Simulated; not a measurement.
# Ga3P2N: a trial structure relaxed, part 3 of 3

Where does this trial cell of Ga3P2N go when cell and atoms are let free?

DFT PBE, scalar-relativistic, plane waves, PAW.

### 6 Final relaxation

The end of the coarse run is made exact in the group found at a tolerance of 0.06 Å and reduced to its primitive cell.

File input.yaml:

```yaml
crystal:
  lattice:
    - [6.1739353062, 0.0, 0.0]
    - [-3.0869676531, 5.3467848165, 0.0]
    - [0.0, 0.0, 3.5253234638]
  atoms:
    - { symbol: Ga, position: [0.5, 0.5, 0.5] }
    - { symbol: Ga, position: [0.5, 0.0, 0.5] }
    - { symbol: Ga, position: [0.0, 0.5, 0.5] }
    - { symbol: P, position: [0.6666666667, 0.3333333333, 0.0] }
    - { symbol: P, position: [0.3333333333, 0.6666666667, 0.0] }
    - { symbol: "N", position: [0.0, 0.0, 0.5], spin: 2.02 }
basis:
  ecutwfc: 420
kpoints:
  mp_grid: { grid: [6, 6, 10] }
hamiltonian:
  xc: pbe
scf:
  occupations: { method: gaussian, width: 0.1 }
output:
  forces: true
  stress: true
  eigenvalues: true
  populations: true
magnetization:
  spin_polarized: true
relax:
  adjacent_minimum: "off"
  f_tol: 0.01
  max_steps: 80
  cell: { stress_tol: 0.05 }
```

The run is started by

```console
> dft run input.yaml --threads 1 --pin off --max-ram 2560MiB --backend cpu --events-out ev --progress --plain --runs-dir out
```

Log:

```text
Warning: RAYON_NUM_THREADS=1 ignored (pool sized by the plan → 1); use --threads N
Engine: dft, x86_64-unknown-linux-gnu
Pseudopotentials: kind: paw
Pseudopotential: Ga, paw, valence charge 13, recommended cutoff 420 eV (normal), Ga.paw
Pseudopotential: P, paw, valence charge 5, recommended cutoff 420 eV (normal), P.paw
Pseudopotential: N, paw, valence charge 5, recommended cutoff 420 eV (normal), N.paw
Functional definition: PBE
  parameter kappa = 0.804
  parameter beta = 0.06672455060314922
  exchange = pbe_x(kappa = kappa, mu = beta*pi^2/3)
  correlation = pbe_c(beta = beta)
Crystal: 6 atoms, lattice volume = 116.373 Å³
Basis set: ecut = 420 eV, 2285 PW (Γ), exchange–correlation on 90×90×48 points (8 copies of the dense FFT grid, shifted against one another)
Bands: 35, of which v1, the nominal top of the filled ones, is band 27 counted from 1 (26 counted from 0)
Symmetry: 24 space group operations
Space group: P6/mmm (ITA 191), of the structure as read, at distance tolerance 4.9e-5 Å
Magnetic group: BNS 191.233 (UNI 1463), of the structure as read, at distance tolerance 4.9e-5 Å
k-points: 42 of 360
Non-local potential: Ga, projectors of the file, l = 0: 2, l = 1: 2, l = 2: 3, l = 3: 1
Non-local potential: P, projectors of the file, l = 0: 2, l = 1: 2, l = 2: 2
Non-local potential: N, projectors of the file, l = 0: 2, l = 1: 2, l = 2: 1
PAW form: soft (Blöchl's): semilocal exchange-correlation on the pseudo side does not see the compensation charge
PAW one-centre angular grid: Ga, 590 points (default); XC on 64 Gauss nodes
PAW one-centre angular grid: P, 110 points (default); XC on 64 Gauss nodes
PAW one-centre angular grid: N, 110 points (default); XC on 64 Gauss nodes
Starting moments: Σ|m| = 2.02 μB on 1 of 6 sites
Initial wavefunctions: pseudopotential atomic-orbital guess
Functional: x = pbe(κ = 0.804, μ = 0.2195149727645171), c = pbe(β = 0.06672455060314922)
SCF iter   1: F=—  HF=-13241.483045 eV  |F-HF|=—  |Δ(HF+E_count)|=         —  Δρ=4.40e-2 (↑4.40e-2 ↓3.37e-2)  dr2=1.67e1  dr2_m=4.50e-2  M=2.078 μB ∫|m|=2.107 μB  β_m=0.30  ethr=3.10e-3  ⟨swp⟩=7.8  Hψ=13238  notcnv=0
preconditioner: auto → Kerker (q_TF=auto, 2.401 Å⁻¹)  [metal: Δε(μ)=0.015 eV  Ē_g=14.142 eV  σ=0.100 eV  W_gap=0.08  n_scr=32 (ndim 8)  ℏωp=25.3 eV  f_vac=0.018  D(μ)=3.18/eV (n_scr^D=26)]
spin=Collinear: Kerker preconditioning applied to the charge; magnetization (m = ρ↑ − ρ↓) channel mixes plain (no charge-response kernel on spin).
SCF iter   2: F=—  HF=-13239.865561 eV  |F-HF|=—  |Δ(HF+E_count)|=    1.62e0  Δρ=1.95e-2 (↑1.84e-2 ↓1.95e-2)  dr2=2.58e0  dr2_m=9.97e-2  M=2.097 μB ∫|m|=2.367 μB  β_m=1.00  ethr=3.10e-3  ⟨swp⟩=2.8  Hψ=5226  notcnv=0  defer=175
SCF iter   3: F=—  HF=-13239.565734 eV  |F-HF|=—  |Δ(HF+E_count)|=   3.00e-1  Δρ=1.14e-2 (↑1.14e-2 ↓1.09e-2)  dr2=1.07e0  dr2_m=3.22e-3  M=1.962 μB ∫|m|=2.355 μB  β_m=0.30  ethr=3.10e-3  ⟨swp⟩=2.0  Hψ=4066  notcnv=0  defer=172
SCF iter   4: F=—  HF=-13239.291804 eV  |F-HF|=—  |Δ(HF+E_count)|=   2.74e-1  Δρ=6.17e-3 (↑4.59e-3 ↓6.17e-3)  dr2=9.78e-2  dr2_m=1.50e-2  M=1.854 μB ∫|m|=2.243 μB  β_m=0.30  ethr=1.97e-3  ⟨swp⟩=2.9  Hψ=4549  notcnv=0  defer=177
SCF iter   5: F=—  HF=-13239.299131 eV  |F-HF|=—  |Δ(HF+E_count)|=   7.33e-3  Δρ=3.86e-3 (↑3.71e-3 ↓3.86e-3)  dr2=5.09e-2  dr2_m=1.03e-2  M=1.846 μB ∫|m|=2.236 μB  β_m=0.30  ethr=1.81e-4  ⟨swp⟩=2.0  Hψ=3690  notcnv=0  defer=175
SCF iter   6: F=—  HF=-13239.309117 eV  |F-HF|=—  |Δ(HF+E_count)|=   9.99e-3  Δρ=3.81e-3 (↑3.81e-3 ↓2.79e-3)  dr2=1.01e-2  dr2_m=1.03e-2  M=1.831 μB ∫|m|=2.205 μB  β_m=0.30  ethr=9.43e-5  ⟨swp⟩=2.0  Hψ=3999  notcnv=0  defer=175
SCF iter   7: F=—  HF=-13239.318675 eV  |F-HF|=—  |Δ(HF+E_count)|=   9.56e-3  Δρ=3.82e-3 (↑2.12e-3 ↓3.82e-3)  dr2=8.71e-3  dr2_m=8.73e-3  M=1.813 μB ∫|m|=2.172 μB  β_m=0.30  ethr=1.87e-5  ⟨swp⟩=3.0  Hψ=5409  notcnv=0  defer=175
SCF iter   8: F=—  HF=-13239.323528 eV  |F-HF|=—  |Δ(HF+E_count)|=   4.85e-3  Δρ=2.23e-3 (↑2.23e-3 ↓2.22e-3)  dr2=7.27e-4  dr2_m=5.09e-3  M=1.817 μB ∫|m|=2.172 μB  β_m=0.30  ethr=1.61e-5  ⟨swp⟩=1.9  Hψ=3631  notcnv=0  defer=175
SCF iter   9: F=—  HF=-13239.326403 eV  |F-HF|=—  |Δ(HF+E_count)|=   2.87e-3  Δρ=1.85e-3 (↑1.85e-3 ↓1.80e-3)  dr2=2.88e-4  dr2_m=3.50e-3  M=1.814 μB ∫|m|=2.164 μB  β_m=0.30  ethr=1.35e-6  ⟨swp⟩=3.0  Hψ=5792  notcnv=0  defer=176
SCF iter  10: F=—  HF=-13239.328016 eV  |F-HF|=—  |Δ(HF+E_count)|=   1.61e-3  Δρ=1.60e-3 (↑1.45e-3 ↓1.60e-3)  dr2=2.16e-4  dr2_m=2.46e-3  M=1.811 μB ∫|m|=2.156 μB  β_m=0.30  ethr=5.33e-7  ⟨swp⟩=2.0  Hψ=3802  notcnv=0  defer=176
Mixer restart at iter 10: flushing history
spin-set hold released at iteration 10 (site moments contracting): the magnetisation degrees of freedom join the quasi-Newton model from the next iteration; the mixer history was flushed
SCF iter  11: F=—  HF=-13239.329059 eV  |F-HF|=—  |Δ(HF+E_count)|=   1.04e-3  Δρ=1.41e-3 (↑1.17e-3 ↓1.41e-3)  dr2=3.63e-4  dr2_m=1.76e-3  M=1.808 μB ∫|m|=2.149 μB  β_m=0.48  ethr=3.99e-7  ⟨swp⟩=2.0  Hψ=3694  notcnv=0  defer=176
SCF iter  12: F=—  HF=-13239.330883 eV  |F-HF|=—  |Δ(HF+E_count)|=   1.82e-3  Δρ=6.09e-4 (↑6.09e-4 ↓3.14e-4)  dr2=1.97e-4  dr2_m=2.02e-4  M=1.802 μB ∫|m|=2.130 μB  β_m=0.64  ethr=3.99e-7  ⟨swp⟩=2.9  Hψ=4385  notcnv=0  defer=175
SCF iter  13: F=—  HF=-13239.331046 eV  |F-HF|=—  |Δ(HF+E_count)|=   1.63e-4  Δρ=1.57e-4 (↑1.07e-4 ↓1.57e-4)  dr2=2.91e-4  dr2_m=5.02e-6  M=1.796 μB ∫|m|=2.117 μB  β_m=0.71  ethr=3.64e-7  ⟨swp⟩=2.6  Hψ=4691  notcnv=0  defer=177
SCF iter  14: F=—  HF=-13239.331021 eV  |F-HF|=—  |Δ(HF+E_count)|=   2.54e-5  Δρ=5.04e-5 (↑4.89e-5 ↓5.04e-5)  dr2=1.82e-5  dr2_m=5.04e-7  M=1.798 μB ∫|m|=2.117 μB  β_m=0.69  ethr=3.64e-7  ⟨swp⟩=1.9  Hψ=3223  notcnv=0  defer=177
SCF iter  15: F=—  HF=-13239.331005 eV  |F-HF|=—  |Δ(HF+E_count)|=   1.61e-5  Δρ=3.06e-5 (↑3.06e-5 ↓3.00e-5)  dr2=1.05e-5  dr2_m=1.35e-7  M=1.798 μB ∫|m|=2.118 μB  β_m=0.68  ethr=3.37e-8  ⟨swp⟩=2.1  Hψ=5006  notcnv=0  defer=179
SCF iter  16: F=—  HF=-13239.331004 eV  |F-HF|=—  |Δ(HF+E_count)|=   6.07e-7  Δρ=1.21e-5 (↑1.21e-5 ↓1.18e-5)  dr2=1.15e-6  dr2_m=3.87e-8  M=1.799 μB ∫|m|=2.118 μB  β_m=0.84  ethr=1.94e-8  ⟨swp⟩=2.5  Hψ=5056  notcnv=0  defer=179
SCF iter  17: F=—  HF=-13239.331005 eV  |F-HF|=—  |Δ(HF+E_count)|=   4.11e-7  Δρ=4.29e-6 (↑4.29e-6 ↓3.98e-6)  dr2=1.47e-7  dr2_m=2.52e-9  M=1.799 μB ∫|m|=2.118 μB  β_m=0.92  ethr=2.13e-9  ⟨swp⟩=2.0  Hψ=3685  notcnv=0  defer=179
SCF iter  18: F=-13239.331005 eV  HF=-13239.331005 eV  |F-HF|=7.40e-9  |Δ(HF+E_count)|=   1.19e-7  Δρ=1.36e-6 (↑1.09e-6 ↓1.36e-6)  dr2=1.24e-8  dr2_m=1.86e-10  M=1.799 μB ∫|m|=2.118 μB  ethr=1.85e-10  ⟨swp⟩=12.2  Hψ=12424  notcnv=0
SCF 1 converged in 18 iterations: F = -13239.331005 eV  dr2 = 1.24e-8
relax step   1: F+E_penalty+E_count = -13239.33100467 eV  Δ(F+E_penalty+E_count) = +0.000e0 eV  max|allowed force component| = 7.401e-17 eV/Å  Δτ_max = 0.0000 Å  P = -0.131 GPa  Ω = 116.373 Å³  (18 SCF iters, dr2 threshold 1.00e-7 eV, accepted)
[... 16 lines left out ...]
relax step   2: F+E_penalty+E_count = -13239.33119978 eV  Δ(F+E_penalty+E_count) = -1.951e-4 eV  max|allowed force component| = 2.220e-16 eV/Å  Δτ_max = 0.0000 Å  P = -0.027 GPa  Ω = 116.332 Å³  energy of the carried Pulay correction = +1.499e-5 eV  (6 SCF iters, dr2 threshold 3.18e-7 eV, accepted)
[... 10 lines left out ...]
relax step   3: F+E_penalty+E_count = -13239.33132338 eV  Δ(F+E_penalty+E_count) = -1.236e-4 eV  max|allowed force component| = 1.480e-16 eV/Å  Δτ_max = 0.0000 Å  P = -0.023 GPa  Ω = 116.260 Å³  energy of the carried Pulay correction = +7.242e-5 eV  (5 SCF iters, dr2 threshold 1.67e-8 eV, accepted)
[... 12 lines left out ...]
relax step   4: F+E_penalty+E_count = -13239.33126659 eV  Δ(F+E_penalty+E_count) = +5.680e-5 eV  max|allowed force component| = 2.591e-16 eV/Å  Δτ_max = 0.0000 Å  P = -0.024 GPa  Ω = 116.260 Å³  stress off target by 2.37e-2 GPa  SCF on the basis re-selected at this cell (its energy is not comparable with the rows above)  (6 SCF iters)
basis re-selected at this cell: Δ(F+E_penalty+E_count) = +5.680e-5 eV, ΔP = -0.001 GPa vs the last step (what re-selecting the basis moved, of the pressure what is left beyond the Pulay correction that the steps carried, after the strain that the cell walked since its last selection, with what the two solves' SCF thresholds leave and, on support functions, any second-order correction that the steps lacked; it is no measure of the basis error at this ecutwfc). This SCF's stress stands 2.37e-2 GPa from its target on what of the cell is left free (relax.cell.stress_tol is 5.00e-2 GPa) and its largest allowed force component is 2.59e-16 eV/Å (relax.f_tol is 1.00e-2 eV/Å): within both
SCF converged after 6 iterations
Magnetization: 1.7978 μB (27.8989 up, 26.1011 down)
Absolute magnetization: 2.1223 μB (∫|ρ↑−ρ↓|, with the PAW one-centre terms)
Spin contamination: 0.1635 ħ² per cell (⟨S²⟩ above its minimum at these occupations)
Per-site moments (μB) at R_I (Å): [(-0.01389274625726326, 1.0332775499084288), (-0.01389274625726302, 1.0332775499084288), (-0.013892746257263014, 1.0332775499084288), (0.019135717999894556, 1.0332775499084288), (0.01913571799989431, 1.0332775499084288), (1.796887338704082, 1.273959634560364)]
Free energy (F): -13239.331267 eV
Harris-Foulkes:  -13239.331267 eV  (|F-HF|=1.64e-11)
Internal energy: -13239.316980 eV  (E = F + TS)
E sigma→0 (E₀):  -13239.324123 eV
Entropy (-TS):   -0.014287 eV (-2.381 meV/atom)
Fermi energy:    6.759739 eV
--- Per-component energies (eV) ---
  E_band       = -216.719056
  E_kinetic    = 604.950563
  E_local      = -6899.657363  (includes V_loc(G=0)·N_el)
  E_nonlocal   = 1388.732392
  E_hartree    = 3159.357473
  E_xc         = -386.139912
  E_vxc        = -365.787558  (∫ρ·V_xc dr)
  E_paw        = -7229.482142  (= ΣΔE_a)
  E_vpaw       = -1263.671706  (= ΣTr[D̂ρ^β])
  E_aug_tail   = -0.000259  (compensation charges beyond the density's cutoff)
  E_ewald      = -3877.077730
  E_smearing   = -0.014287  (= −TS)
  E_closure    = -0.000000  (closes the sum)
  Σ components = -13239.331267   (vs F -13239.331267, Δ=0.00e0)
--- Forces (eV/Å), atoms counted from 1 ---
  atom   1  Ga    -0.00000000    -0.00000000     0.00000000
  atom   2  Ga     0.00000000    -0.00000000     0.00000000
  atom   3  Ga     0.00000000     0.00000000     0.00000000
  atom   4  P     -0.00000000     0.00000000     0.00000000
  atom   5  P     -0.00000000    -0.00000000     0.00000000
  atom   6  N      0.00000000     0.00000000     0.00000000
  max |Σ_I F_I| component: 5.55e-17 eV/Å
--- Stress (GPa, compression-positive) ---
       -0.023477       0.000000       0.000000
        0.000000      -0.023477       0.000000
        0.000000       0.000000      -0.023721
  P = ⅓ Tr σ = -0.0236 GPa (-0.236 kbar)
--- Band table (eV; the first three rows and the last of 84) ---
  k-point 0 ↑: bands = ["-8.5899", "-8.3973", "-8.3759", "-8.3759", "-8.3514", "-8.3149", "-8.3149", "-8.2814", "-8.2814", "-8.2284", "-8.2284", "-8.2245", "-8.1949", "-8.1949", "-8.1719", "-6.8026", "-5.6994", "-4.2642", "-0.1069", "-0.1069", "2.8128", "2.8128", "4.1848", "5.3540", "5.5949", "5.5949", "5.9427", "6.6173", "9.4296", "10.6369", "10.6369", "10.6641", "10.8965", "10.8965", "11.0938"]
[... 3 lines left out ...]
--- Relaxed structure (3 steps of the walk, 3 accepted, 1 SCFs on fresh bases) ---
  F+E_penalty+E_count = -13239.33126659 eV   max|allowed force component| = 2.591e-16 eV/Å   (the final SCF, on the basis selected at the relaxed cell)
  cell:  # Å, volume = 116.2599 Å³
    - [6.17677398574722, 0.0, 0.0]
    - [-3.08838699287361, 5.349243185091953, 0.0]
    - [0.0, 0.0, 3.5186488599157357]
  atoms:
    - { symbol: Ga, position: [0.5, 0.5, 0.49999999999999994] }
    - { symbol: Ga, position: [0.5, -3.079863939798423e-36, 0.49999999999999994] }
    - { symbol: Ga, position: [0.0, 0.5, 0.49999999999999994] }
    - { symbol: P, position: [0.6666666666666667, 0.33333333333333326, 0.0] }
    - { symbol: P, position: [0.3333333333333333, 0.6666666666666667, 0.0] }
    - { symbol: N, position: [7.54680694360202e-36, -8.28592836595515e-37, 0.49999999999999994] }
--- Löwdin populations: 6 sites ---
  site symbol       q [e]    m [muB]
     0     Ga     12.8299    -0.0720
     1     Ga     12.8299    -0.0720
     2     Ga     12.8299    -0.0720
     3      P      4.9659     0.0344
     4      P      4.9659     0.0344
     5      N      5.3550     1.9551
  spilling = 0.004138 (of n_electrons = 54.000000)
```

It took 3.1 min on 1 thread of Intel Xeon at 2.50GHz (Skylake/Cascade Lake), shared host; peak memory 0.6 GiB.

Step by step:

```csv
step,E - E(step 1) (eV/cell),largest force component (eV/Å),pressure (GPa),volume (Å³)
1,0.0000,0.0000,-0.13,116.37
2,-0.0002,0.0000,-0.03,116.33
3,-0.0003,0.0000,-0.02,116.26
4,-0.0003,0.0000,-0.02,116.26
```

Step 1 is the start. Step 4 repeats the geometry before it on a plane-wave basis chosen anew for that cell, so its energy need not be comparable with the rows above.

|  | before | after | change |
| --- | --- | --- | --- |
| a (Å) | 6.174 | 6.177 | 0.0 % |
| b (Å) | 6.174 | 6.177 | 0.0 % |
| c (Å) | 3.525 | 3.519 | -0.2 % |
| volume (Å³/atom) | 19.40 | 19.38 | -0.1 % |
| shortest distance (Å) | 2.507 | 2.505 | -0.1 % |
| space group (0.01 Å) | P6/mmm | P6/mmm | same |

The run keeps the 24 symmetry operations of the start, so it could not have lowered the symmetry.

By site:

```csv
atom,moment in the atom's sphere (μB),Löwdin electrons
Ga1,-0.01,12.83
Ga2,-0.01,12.83
Ga3,-0.01,12.83
P4,0.02,4.97
P5,0.02,4.97
N6,1.80,5.36
```

The Löwdin counts miss 0.22 of the 54 electrons, which the atomic orbitals do not span, so they are no charges.

### 7 Outcome

This closing draws on all 3 parts. Changes of volume or cell count from the first structure of part 1.

```
                                                                       quantity                                                                       value
                                         symmetry at the end (tolerance 0.05 Å)                                                space group P6/mmm (No. 191)
                                                              conventional cell  a = 6.177 Å, b = 6.177 Å, c = 3.519 Å, α = 90.00°, β = 90.00°, γ = 120.00°
                                                                         volume                                                               19.38 Å³/atom
energy over the elements (uncorrected; H, N, O, F and Cl as molecules), black P                                                               +0.85 eV/atom
                                                                gap on the mesh                                                                none (metal)
                                                                   total moment                                                                1.80 μB/cell
```

What this shows: The symmetry goes from space group P6mm (No. 183) to space group P6/mmm (No. 191), and the volume per atom grows by 18.0 % from the first guess. With a positive formation energy it can't be a ground state. No finished test with a distortion of lower symmetry is shown, so the end may be a saddle point. Other magnetic orders were not searched.
